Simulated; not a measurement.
# CH4AlNO2: a spread of methods and bases

How do the results and run time of CH4AlNO2 respond when the settings are drawn wide?

Computed with an electronic-structure code, Gaussian basis. Level: the settings change from run to run.

### Step 1. The relaxed structure

The geometry comes from an earlier relaxation with PBE0-D4 in a triple-zeta def2 set; it is a stationary point, not always the lowest conformer.

9 atoms, charge 0, spin multiplicity 1.

Atoms are counted from 1 here; the program's logs count them from 0.

Bond lengths: N1–C2 1.327 Å, N1–H6 1.008 Å, N1–H7 1.004 Å, C2–O3 1.227 Å, C2–H8 1.100 Å, O3–Al4 2.130 Å, Al4–O5 1.733 Å, O5–H9 0.957 Å. Angles: C2–N1–H6 119.6°, C2–N1–H7 121.0°, H6–N1–H7 119.4°, N1–C2–O3 123.3°, N1–C2–H8 115.4°, O3–C2–H8 121.3°, C2–O3–Al4 119.1°, O3–Al4–O5 88.3°, Al4–O5–H9 119.6°.

Coordinates:

```xyz
9
CH4AlNO2
N    -0.25267    0.50642    1.99180
C    -0.42718   -0.12575    0.83763
O     0.22222    0.12594   -0.17270
Al   -0.17064   -0.96834   -1.95689
O     1.04392   -0.01588   -2.74571
H     0.44245    1.23240    2.06158
H    -0.80422    0.27325    2.79826
H    -1.20377   -0.90445    0.83921
H     1.23830   -0.16970   -3.67027
```

### Step 2. B3LYP/6-31G

Options: multiplicity 3, restricted open-shell orbitals, atoms shaken by 0.15 Å, D3(BJ) dispersion, the search for lower states set to light.

in.yaml reads:

```yaml
crystal:
  periodic: [false, false, false]
  atoms:
    - {symbol: N, position_ang: [-0.252207, 0.496551, 2.135122]}
    - {symbol: C, position_ang: [-0.650062, -0.239997, 0.863466]}
    - {symbol: O, position_ang: [0.302531, 0.195902, -0.365422]}
    - {symbol: Al, position_ang: [-0.146797, -0.956376, -1.925605]}
    - {symbol: O, position_ang: [0.885778, -0.027866, -2.714966]}
    - {symbol: H, position_ang: [0.428743, 1.267968, 1.834871]}
    - {symbol: H, position_ang: [-0.586656, 0.195270, 3.012827]}
    - {symbol: H, position_ang: [-1.283961, -0.904523, 0.760935]}
    - {symbol: H, position_ang: [1.549157, -0.324184, -3.880907]}
basis:
  gaussian: {orbitals: 6-31G}
magnetization: {spin_polarized: false, initial_magnetization: 2}
hamiltonian: {xc: {name: B3LYP}, dispersion: d3bj}
scf: {lower_state_search: light}
output: {forces: true}
```

The run is started by

```sh
$ dft run in.yaml --threads 2 --pin off --events-out ev --progress --plain --max-ram 4352MiB
```

What it wrote:

```text
Functional definition: B3LYP
  name "B3LYP"
  cite "Stephens, Devlin, Chabalowski & Frisch, J. Phys. Chem. 98, 11623 (1994) doi:10.1021/j100096a001"
  cite "Becke, Phys. Rev. A 38, 3098 (1988) doi:10.1103/PhysRevA.38.3098"
  cite "Lee, Yang & Parr, Phys. Rev. B 37, 785 (1988) doi:10.1103/PhysRevB.37.785"
  cite "Vosko, Wilk & Nusair, Can. J. Phys. 58, 1200 (1980) doi:10.1139/p80-159"
  parameter a0 = 0.2
  parameter ax = 0.72
  parameter ac = 0.81
  exchange = (1 - a0 - ax)*slater_x + ax*b88_x + a0*exact_x
  correlation = (1 - ac)*vwn_rpa_c + ac*lyp_c
678 factors; integrals over basis functions are off by at most 2.3e-4 eV
mean field evaluation 1: about -13260.2768 eV, gradient 8.2e1 eV
mean field evaluation 2: about -13260.4008 eV, gradient 8.2e1 eV
mean field evaluation 4: about -13264.3107 eV, gradient 5.0e1 eV
mean field evaluation 8: about -13275.1765 eV, gradient 5.4e0 eV
mean field evaluation 16: about -13275.3060 eV, gradient 1.1e-1 eV
mean field evaluation 32: about -13275.0723 eV, gradient 1.7e0 eV
mean field -13275.30627988 eV, -487.8585074597 hartree, gradient 1.3e-5 eV, S^2 2.000000; 3 other end points of the search recorded, 0 dependent functions left out
the calculation of the forces begins
reference -13275.30653384 eV, -487.8585167926 hartree; 24, 22 occupied and 33, 35 virtual orbitals, 678 factors
Total energy: -13275.58994520 eV, -487.8689319679 hartree
Atom 0 at    -0.252207     0.496551     2.135122 Å, force     0.573005    -0.320000    -6.082839 eV/Å
Atom 1 at    -0.650062    -0.239997     0.863466 Å, force     9.302967     9.688566     1.527295 eV/Å
Atom 2 at     0.302531     0.195902    -0.365422 Å, force    -3.468475    -2.853585     2.137588 eV/Å
Atom 3 at    -0.146797    -0.956376    -1.925605 Å, force    -2.648870    -1.334744     4.802202 eV/Å
Atom 4 at     0.885778    -0.027866    -2.714966 Å, force     6.833587     1.677305    -9.127263 eV/Å
Atom 5 at     0.428743     1.267968     1.834871 Å, force    -1.544480    -1.636245     1.633083 eV/Å
Atom 6 at    -0.586656     0.195270     3.012827 Å, force     0.103763     0.128686     0.955280 eV/Å
Atom 7 at    -1.283961    -0.904523     0.760935 Å, force    -6.260724    -6.650398    -0.716757 eV/Å
Atom 8 at     1.549157    -0.324184    -3.880907 Å, force    -2.890774     1.300417     4.871411 eV/Å
Dipole moment:    -0.209325    -0.641632    -0.322681 e Å
```

Run time: 4 s. Hardware: 2 threads of Arm Neoverse V1, shared host.

Largest force 13.518 eV/Å, dipole 3.59 D.

### Step 3. revPBE/pcseg-2

Set apart from the defaults: unrestricted orbitals, D3(BJ) dispersion, relativity set to none, the search for lower states set to full.

in.yaml reads:

```yaml
crystal:
  periodic: [false, false, false]
  atoms:
    - {symbol: N, position_ang: [-0.252673, 0.506423, 1.991797]}
    - {symbol: C, position_ang: [-0.427181, -0.125749, 0.837629]}
    - {symbol: O, position_ang: [0.222219, 0.125939, -0.172697]}
    - {symbol: Al, position_ang: [-0.170643, -0.968340, -1.956894]}
    - {symbol: O, position_ang: [1.043922, -0.015875, -2.745711]}
    - {symbol: H, position_ang: [0.442451, 1.232401, 2.061583]}
    - {symbol: H, position_ang: [-0.804224, 0.273249, 2.798259]}
    - {symbol: H, position_ang: [-1.203770, -0.904451, 0.839208]}
    - {symbol: H, position_ang: [1.238299, -0.169696, -3.670273]}
basis:
  gaussian: {orbitals: pcseg-2}
magnetization: {spin_polarized: true, initial_magnetization: 0}
hamiltonian: {xc: {name: revPBE}, dispersion: d3bj, pseudopotentials: {relativity: none}}
scf: {lower_state_search: full}
```

Launched as before.

What it wrote:

```text
Functional definition: revPBE
  name "revPBE"
  cite "Zhang & Yang, Phys. Rev. Lett. 80, 890 (1998) doi:10.1103/PhysRevLett.80.890"
  cite "Perdew, Burke & Ernzerhof, Phys. Rev. Lett. 77, 3865 (1996) doi:10.1103/PhysRevLett.77.3865"
  parameter kappa = 1.245
  parameter beta = 0.06672455060314922
  exchange = pbe_x(kappa = kappa, mu = beta*pi^2/3)
  correlation = pbe_c(beta = beta)
1088 factors; their error is unknown
mean field evaluation 1: about -13268.0607 eV, gradient 6.8e1 eV
mean field evaluation 2: about -13107.0541 eV, gradient 1.6e2 eV
mean field evaluation 4: about -13283.2935 eV, gradient 1.6e1 eV
mean field evaluation 8: about -13284.3721 eV, gradient 4.7e-1 eV
mean field evaluation 16: about -13284.3196 eV, gradient 5.2e-4 eV
mean field evaluation 32: about -13174.2336 eV, gradient 8.6e1 eV
mean field -13284.31960658 eV, -488.1897411064 hartree, gradient 2.1e-5 eV, S^2 0.000000; 2 other end points of the search recorded, 0 dependent functions left out
reference -13284.31967212 eV, -488.1897435150 hartree; 23, 23 occupied and 187, 187 virtual orbitals, 1088 factors
Total energy: -13284.70275602 eV, -488.2038215889 hartree
```

Run time: 8.5 s. Hardware: 2 threads of Arm Neoverse V1, shared host; peak memory 0.36 GiB.

⟨S²⟩ 0.000.

### Step 4. r2SCAN0/cc-pVTZ

Options: finite nuclei, D3(BJ) with three-body dispersion.

Changes to in.yaml since step 3:

```diff
@@ -13,5 +13,3 @@
 basis:
-  gaussian: {orbitals: pcseg-2}
-magnetization: {spin_polarized: true, initial_magnetization: 0}
-hamiltonian: {xc: {name: revPBE}, dispersion: d3bj, pseudopotentials: {relativity: none}}
-scf: {lower_state_search: full}
+  gaussian: {orbitals: cc-pVTZ, nuclear_model: gaussian}
+hamiltonian: {xc: {name: r2SCAN0}, dispersion: d3bjatm}
```

Launched as before.

What it wrote:

```text
Functional definition: r2SCAN0
  name "r2SCAN0"
  cite "Bursch, Neugebauer, Ehlert & Grimme, J. Chem. Phys. 156, 134105 (2022) doi:10.1063/5.0086040"
  cite "Furness, Kaplan, Ning, Perdew & Sun, J. Phys. Chem. Lett. 11, 8208 (2020) doi:10.1021/acs.jpclett.0c02405"
  cite "Furness, Kaplan, Ning, Perdew & Sun, J. Phys. Chem. Lett. 11, 9248 (2020) doi:10.1021/acs.jpclett.0c03077"
  parent r2scan
  parameter a = 0.25
  parameter k0 = 0.174
  parameter k1 = 0.065
  parameter a1 = 4.9479
  exchange = (1 - a)*r2scan_x(k0 = k0, k1 = k1, a1 = a1) + a*exact_x
  correlation = r2scan_c
1210 factors; their error is unknown
mean field evaluation 1: about -13272.0513 eV, gradient 7.7e1 eV
mean field evaluation 2: about -13238.7553 eV, gradient 1.4e2 eV
mean field evaluation 4: about -13281.8842 eV, gradient 8.8e0 eV
mean field evaluation 8: about -13282.0132 eV, gradient 8.3e-2 eV
mean field evaluation 16: about -13282.0311 eV, gradient 4.9e-5 eV
mean field -13282.03107684 eV, -488.1056391897 hartree, gradient 4.9e-5 eV, S^2 0.000000; 0 other end points of the search recorded, 0 dependent functions left out
reference -13282.03108704 eV, -488.1056395648 hartree; 23, 23 occupied and 187, 187 virtual orbitals, 1210 factors
Total energy: -13282.08105921 eV, -488.1074760082 hartree
```

Run time: 6 s. Hardware: 2 threads of Arm Neoverse V1, shared host; peak memory 0.36 GiB.

### Step 5. BHLYP/6-31G*

Set apart from the defaults: unrestricted orbitals, finite nuclei, D3(BJ) with three-body dispersion.

Changes to in.yaml since step 4:

```diff
@@ -13,3 +13,5 @@
 basis:
-  gaussian: {orbitals: cc-pVTZ, nuclear_model: gaussian}
-hamiltonian: {xc: {name: r2SCAN0}, dispersion: d3bjatm}
+  gaussian: {orbitals: "6-31G*", nuclear_model: gaussian}
+magnetization: {spin_polarized: true, initial_magnetization: 0}
+hamiltonian: {xc: {name: BHLYP}, dispersion: d3bjatm}
+output: {forces: true}
```

Same command.

What it wrote:

```text
Functional definition: BHLYP
  name "BHLYP"
  cite "Becke, J. Chem. Phys. 98, 1372 (1993) doi:10.1063/1.464304"
  cite "Becke, Phys. Rev. A 38, 3098 (1988) doi:10.1103/PhysRevA.38.3098"
  cite "Lee, Yang & Parr, Phys. Rev. B 37, 785 (1988) doi:10.1103/PhysRevB.37.785"
  parameter a = 0.5
  exchange = (1 - a)*b88_x + a*exact_x
  correlation = lyp_c
826 factors; integrals over basis functions are off by at most 7.6e-4 eV
mean field evaluation 1: about -13272.0391 eV, gradient 4.7e1 eV
mean field evaluation 2: about -13263.0480 eV, gradient 6.7e1 eV
mean field evaluation 4: about -13280.1037 eV, gradient 2.9e0 eV
mean field evaluation 8: about -13280.1661 eV, gradient 2.3e-1 eV
mean field evaluation 16: about -13280.1664 eV, gradient 3.4e-5 eV
mean field -13280.16635128 eV, -488.0371117895 hartree, gradient 3.4e-5 eV, S^2 0.000000; 0 other end points of the search recorded, 0 dependent functions left out
the calculation of the forces begins
reference -13280.16651812 eV, -488.0371179207 hartree; 23, 23 occupied and 64, 64 virtual orbitals, 826 factors
Total energy: -13280.38266430 eV, -488.0450611464 hartree
Atom 0 at    -0.252673     0.506423     1.991797 Å, force    -0.033248    -0.011347     0.054721 eV/Å
Atom 1 at    -0.427181    -0.125749     0.837629 Å, force    -0.058045    -0.100254    -0.106260 eV/Å
Atom 2 at     0.222219     0.125939    -0.172697 Å, force    -0.180097    -0.118207     0.152860 eV/Å
Atom 3 at    -0.170643    -0.968340    -1.956894 Å, force     0.058622     0.058741    -0.005206 eV/Å
Atom 4 at     1.043922    -0.015875    -2.745711 Å, force     0.023826    -0.010487    -0.088694 eV/Å
Atom 5 at     0.442451     1.232401     2.061583 Å, force    -0.149482    -0.155441    -0.014138 eV/Å
Atom 6 at    -0.804224     0.273249     2.798259 Å, force     0.138717     0.081833    -0.141878 eV/Å
Atom 7 at    -1.203770    -0.904451     0.839208 Å, force     0.254866     0.260708     0.013607 eV/Å
Atom 8 at     1.238299    -0.169696    -3.670273 Å, force    -0.055159    -0.005547     0.134988 eV/Å
Dipole moment:    -0.207504     0.315782     1.322739 e Å
```

Run time: 3 s. Hardware: 2 threads of Arm Neoverse V1, shared host.

Largest force 0.365 eV/Å, dipole 6.61 D, ⟨S²⟩ 0.000.

### Step 6. MP2/def2-mTZVP

Set apart from the defaults: a grid of angular degree 47.

Changes to in.yaml since step 5:

```diff
@@ -13,5 +13,4 @@
 basis:
-  gaussian: {orbitals: "6-31G*", nuclear_model: gaussian}
-magnetization: {spin_polarized: true, initial_magnetization: 0}
-hamiltonian: {xc: {name: BHLYP}, dispersion: d3bjatm}
-output: {forces: true}
+  gaussian: {orbitals: def2-mTZVP, final_grid: {core_spheres: 20, valence_spheres: 16, degree: 47}}
+hamiltonian: {xc: {name: HF}}
+correlation: {method: mp2}
```

The command is unchanged.

What it wrote:

```text
Functional definition: HF
  name "HF"
  cite "Fock, Z. Phys. 61, 126 (1930) doi:10.1007/BF01340294"
  parent pbe
  exchange = exact_x
  correlation = 0
1090 factors; integrals over basis functions are off by at most 1.2e-3 eV
mean field evaluation 1: about -13229.8485 eV, gradient 5.7e1 eV
mean field evaluation 2: about -13229.9117 eV, gradient 5.8e1 eV
mean field evaluation 4: about -13236.4143 eV, gradient 4.5e0 eV
mean field evaluation 8: about -13236.5019 eV, gradient 4.9e-1 eV
mean field -13236.50321157 eV, -486.4325210012 hartree, gradient 9.0e-7 eV, S^2 0.000000; 0 other end points of the search recorded, 0 dependent functions left out
9 core orbitals not correlated: weight in the atoms' cores, before any rotation towards them, 1.000 or more for the frozen orbitals, at most 0.000 for the correlated occupied ones
reference -13236.50321157 eV, -486.4325210012 hartree; 14, 14 occupied and 97, 97 virtual orbitals, 1090 factors
second order -20.51397473 eV of doubles, -0.00000000 eV of singles
Total energy: -13257.01718630 eV, -487.1863956677 hartree
```

Run time: 1.3 s. Hardware: 2 threads of Arm Neoverse V1, shared host.

(Continued in part 2 of 2.)
